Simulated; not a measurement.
# GaN: response to strain

GaN is deformed so: equal xy, yz and zx engineering shear strains of +1 %. What stress and forces result, by LAPW, PAW and all-electron datasets made for the crystal?

Method: DFT PBEsol, scalar-relativistic.

### Step 1. The structure to begin with

It takes space group Fm-3m (No. 225, cubic). The conventional cell has a = 3.985 Å, b = 3.985 Å, c = 3.985 Å, α = 90.00°, β = 90.00°, γ = 90.00°. Ga (site symmetry m-3m) has 6 N at 1.99 Å as nearest neighbours. N (site symmetry m-3m) has 6 Ga at 1.99 Å as nearest neighbours.

Structure file:

```xyz
2
Lattice="0.0000 1.9925 1.9925 1.9925 0.0000 1.9925 1.9925 1.9925 0.0000" Properties=species:S:1:pos:R:3 pbc="T T T"
Ga    1.9925    1.9925    1.9925
N     0.0000    0.0000    0.0000
```

Atoms are numbered in the order of the input: Ga1, N2.

### Step 2. The deformed structure

Space group Fm-3m before, R-3m after.

### Step 3. LAPW, all electrons

input.yaml reads:

```yaml
crystal:
  lattice:
    - [0.019925, 2.0024625, 2.0024625]
    - [2.0024625, 0.019925, 2.0024625]
    - [2.0024625, 2.0024625, 0.019925]
  atoms:
    - { symbol: Ga, position: [0.5, 0.5, 0.5] }
    - { symbol: "N", position: [0.0, 0.0, 0.0] }
kpoints:
  mp_grid: { grid: [10, 10, 10] }
  band_path:
    path:
      - [0.0, 0.0, 0.0]
      - [0.5, 0.5, 0.5]
      - [0.247543133, 0.5, 0.752456867]
      - [-0.247543133, 0.247543133, 0.5]
      - [0.0, 0.0, 0.5]
      - [0.0, 0.0, 0.0]
      - [-0.3737715665, 0.0, 0.3737715665]
      - [0.0, 0.3737715665, 0.6262284335]
      - [0.0, 0.5, 0.5]
    npoints: 5
scf:
  occupations: { method: fermi_dirac, width: 0.02 }
hamiltonian:
  xc: pbesol
  pseudopotentials: { kind: all_electron, lapw: { basis_error: 0.00025 } }
output:
  forces: true
  stress: true
  eigenvalues: true
```

Launch:

```
dft run input.yaml --threads 1 --pin off --max-ram 3072MiB --backend cpu --events-out ev --progress --plain --runs-dir out
```

Output, cut to the lines that bear on the results:

```text
LAPW: plane waves up to 11.088 Å⁻¹, error target 2.5e-4 eV per atom; small_component_spin mean_spin; N in spheres of 0.881 Å, 7 of its electrons in bands, Dirac shells []; Ga in spheres of 1.112 Å, 21 of its electrons in bands, Dirac shells []
[...]
Pseudopotentials: kind: all_electron
Pseudopotential: Ga, LAPW, valence charge 21, Koelling and Harmon's equation, gaussian nucleus
Pseudopotential: N, LAPW, valence charge 7, Koelling and Harmon's equation, gaussian nucleus
Functional definition: PBEsol
[...]
Crystal: 2 atoms, lattice volume = 15.819 Å³
Basis set: ecut = 468.38472729461375 eV, 339 PW (Γ), exchange–correlation at level 2
Bands: 18, of which v1, the nominal top of the filled ones, is band 14 counted from 1 (13 counted from 0)
Symmetry: 12 space group operations
Space group: R-3m (ITA 166), of the structure as read, at distance tolerance 2.5e-5 Å
k-points: 116 of 1000
[...]
SCF iter   1: F=—  HF=-54346.465920 eV  |F-HF|=—  |Δ(HF+E_count)|=         —  Δρ=1.57e-1  dr2=4.00e0  ethr=1.43e-2  ⟨swp⟩=2.0  Hψ=13505  notcnv=0
[...]
the basis was enlarged: its passes take 219.0 KiB over the memory plan, 1 of 1 planned eigensolver slots
[...]
SCF iter   7: F=-54344.500976 eV  HF=-54344.500976 eV  |F-HF|=5.46e-10  |Δ(HF+E_count)|=   6.90e-7  Δρ=7.65e-6  dr2=4.73e-9  ethr=2.82e-9  ⟨swp⟩=2.6  Hψ=5870  notcnv=0
[...]
NSCF: frozen V_eff on 41 k-points
SCF converged after 7 iterations
Free energy (F): -54344.500976 eV
[...]
E sigma→0 (E₀):  -54344.500976 eV
Fermi energy:    19.903796 eV
[...]
--- Forces (eV/Å), atoms counted from 1 ---
  atom   1  Ga    -0.00000000    -0.00000000    -0.00000000
  atom   2  N      0.00000000     0.00000000     0.00000000
[...]
--- Stress (GPa, compression-positive) ---
       58.843366      -2.699063      -2.699063
       -2.699063      58.843366      -2.699063
       -2.699063      -2.699063      58.843366
  P = ⅓ Tr σ = 58.8434 GPa (588.434 kbar)
--- Band table (eV; the first three rows and the last of 116) ---
  k-point 0: bands = ["-354.3490", "-123.3255", "-74.2518", "-74.2518", "-74.2417", "-0.2381", "4.8909", "4.9042", "4.9042", "5.0543", "5.0543", "18.1099", "18.3408", "18.3408", "23.4595", "34.2134", "34.7000", "34.7000"]
[...]
```

Run time: 9.8 s. Hardware: 1 thread of AMD EPYC 9R45 (Zen 5), shared host; peak memory 0.49 GiB.

This run gives: pressure 58.84 GPa; gap 1.69 eV.

### Step 4. PAW with frozen cores

input.yaml reads:

```yaml
crystal:
  lattice:
    - [0.019925, 2.0024625, 2.0024625]
    - [2.0024625, 0.019925, 2.0024625]
    - [2.0024625, 2.0024625, 0.019925]
  atoms:
    - { symbol: Ga, position: [0.5, 0.5, 0.5] }
    - { symbol: "N", position: [0.0, 0.0, 0.0] }
kpoints:
  mp_grid: { grid: [10, 10, 10] }
scf:
  occupations: { method: fermi_dirac, width: 0.02 }
hamiltonian:
  xc: pbesol
  pseudopotentials: { kind: paw }
output:
  forces: true
  stress: true
  eigenvalues: true
  efg: { contact_densities: true }
```

Launch:

```
dft run input.yaml --threads 1 --pin off --max-ram 3072MiB --backend cpu --events-out ev --progress --plain --runs-dir out
```

Output, cut to the lines that bear on the results:

```text
[...]
Pseudopotentials: kind: paw
Pseudopotential: Ga, paw, valence charge 13, recommended cutoff 420 eV (normal)
Pseudopotential: N, paw, valence charge 5, recommended cutoff 420 eV (normal)
[... 1 set-up line as earlier in the session ...]
[...]
Crystal: 2 atoms, lattice volume = 15.819 Å³
Basis set: ecut = 420 eV, 325 PW (Γ), exchange–correlation on 40×40×40 points (8 copies of the dense FFT grid, shifted against one another)
Bands: 13, of which v1, the nominal top of the filled ones, is band 9 counted from 1 (8 counted from 0)
[... 2 set-up lines as earlier in the session ...]
k-points: 116 of 1000
[...]
SCF iter   1: F=—  HF=-4121.534496 eV  |F-HF|=—  |Δ(HF+E_count)|=         —  Δρ=1.64e-2  dr2=3.44e-2  ethr=1.77e-3  ⟨swp⟩=4.7  Hψ=7807  notcnv=0
[...]
Fermi energy:    17.355732 eV
[...]
--- Forces (eV/Å), atoms counted from 1 ---
  atom   1  Ga     0.00000000    -0.00000000    -0.00000000
  atom   2  N      0.00000000     0.00000000     0.00000000
[...]
--- Stress (GPa, compression-positive) ---
       58.726253      -2.701262      -2.701262
       -2.701262      58.726253      -2.701262
       -2.701262      -2.701262      58.726253
  P = ⅓ Tr σ = 58.7263 GPa (587.263 kbar)
--- PAW observables at the nuclei: V_zz in 10²¹ V/m², potentials from the cell's mean, atoms counted from 1 ---
  atom   1  Ga V_zz =    -0.309614   η = 0.0000   by run symmetry: allowed
            electrostatic potential = -4141.673326 V   contact ρ = 187020.093927 e/Å³
  atom   2  N  V_zz =    +0.478163   η = 0.0000   by run symmetry: allowed
            electrostatic potential = -525.608322 V   contact ρ = 1403.724636 e/Å³
--- Band table (eV; the first three rows and the last of 116) ---
  k-point 0: bands = ["-2.7869", "2.3598", "2.3722", "2.3722", "2.5236", "2.5236", "15.5572", "15.7884", "15.7884", "20.8862", "31.6759", "32.1623", "32.1623"]
[...]
```

Wall time 1.6 s (1 thread of AMD EPYC 9R45 (Zen 5), shared host); peak memory 0.38 GiB.

This run gives: pressure 58.73 GPa; gap on the k mesh 1.69 eV; Vzz Ga1 -0.31 (η = 0.00), N2 0.48 (η = 0.00) (10²¹ V/m²).

### Step 5. All-electron PAW on datasets made for the crystal

input.yaml, as its differences from that of step 4:

```diff
@@ -14,3 +14,3 @@
   xc: pbesol
-  pseudopotentials: { kind: paw }
+  pseudopotentials: { kind: all_electron, datasets: crystal }
 output:
```

Launch:

```
dft run input.yaml --threads 1 --pin off --max-ram 3072MiB --backend cpu --events-out ev --progress --plain --runs-dir out
```

Output, cut to the lines that bear on the results:

```text
[...]
[... 1 set-up line as earlier in the session ...]
Pseudopotential: Ga, paw, valence charge 21, recommended cutoff 460 eV (normal), Koelling and Harmon's equation, gaussian nucleus
Pseudopotential: N, paw, valence charge 5, recommended cutoff 460 eV (normal), Koelling and Harmon's equation, gaussian nucleus
[... 1 set-up line as earlier in the session ...]
[...]
Crystal: 2 atoms, lattice volume = 15.819 Å³
Basis set: ecut = 460 eV, 339 PW (Γ), exchange–correlation on 40×40×40 points (8 copies of the dense FFT grid, shifted against one another)
Bands: 13, of which v1, the nominal top of the filled ones, is band 9 counted from 1 (8 counted from 0)
[... 2 set-up lines as earlier in the session ...]
k-points: 116 of 1000
[...]
  atom   1  Ga    -0.00000000    -0.00000000    -0.00000000
  atom   2  N      0.00000000     0.00000000     0.00000000
[...]
--- Stress (GPa, compression-positive) ---
       58.840937      -2.699067      -2.699067
       -2.699067      58.840937      -2.699067
       -2.699067      -2.699067      58.840937
  P = ⅓ Tr σ = 58.8409 GPa (588.409 kbar)
  It holds what live shells' own plane waves past their cutoff add
--- PAW observables at the nuclei: V_zz in 10²¹ V/m², potentials from the cell's mean, atoms counted from 1 ---
  atom   1  Ga V_zz =    -0.324609   η = 0.0000   by run symmetry: allowed
            electrostatic potential = -4139.771333 V   contact ρ = 187087.991441 e/Å³
  atom   2  N  V_zz =    +0.471243   η = 0.0000   by run symmetry: allowed
            electrostatic potential = -524.793986 V   contact ρ = 1403.962721 e/Å³
--- Band table (eV; the first three rows and the last of 116) ---
  k-point 0: bands = ["-0.2381", "4.8909", "4.9043", "4.9043", "5.0543", "5.0543", "18.1099", "18.3407", "18.3407", "23.4595", "34.2134"]
[...]
```

Wall time 6.3 s (1 thread of AMD EPYC 9R45 (Zen 5), shared host); peak memory 0.58 GiB.

In short: pressure 58.84 GPa; gap on the k mesh 1.69 eV; Vzz Ga1 -0.32 (η = 0.00), N2 0.47 (η = 0.00) (10²¹ V/m²).

### Step 6. Side by side

Stress (GPa, compression positive):

| method | xx | yy | zz | yz | xz | xy |
| --- | --- | --- | --- | --- | --- | --- |
| LAPW | 58.84 | 58.84 | 58.84 | -2.70 | -2.70 | -2.70 |
| PAW | 58.73 | 58.73 | 58.73 | -2.70 | -2.70 | -2.70 |
| crystal datasets | 58.84 | 58.84 | 58.84 | -2.70 | -2.70 | -2.70 |

```
          method  pressure (GPa)  gap on the k mesh (eV)  Vzz Ga1 (10²¹ V/m²)  Vzz N2 (10²¹ V/m²)  SCF cycles, all passes
            LAPW           58.84                    1.69                    –                   –                       7
             PAW           58.73                    1.69                -0.31                0.48                       6
crystal datasets           58.84                    1.69                -0.32                0.47                       8
```

### Step 7. Results

| quantity | value |
| --- | --- |
| pressure | LAPW 58.84, PAW 58.73, crystal datasets 58.84 GPa |
| largest shear or deviatoric stress (LAPW) | 2.70 GPa |

The largest part of the stress beyond the pressure is 2.70 GPa in size; the atoms are carried along and not relaxed. No run of the undeformed cell stands beside it, so the pressure holds what the given cell had before the change. PAW: stress within 0.12 GPa of LAPW. Crystal datasets: stress within 0.01 GPa of LAPW.
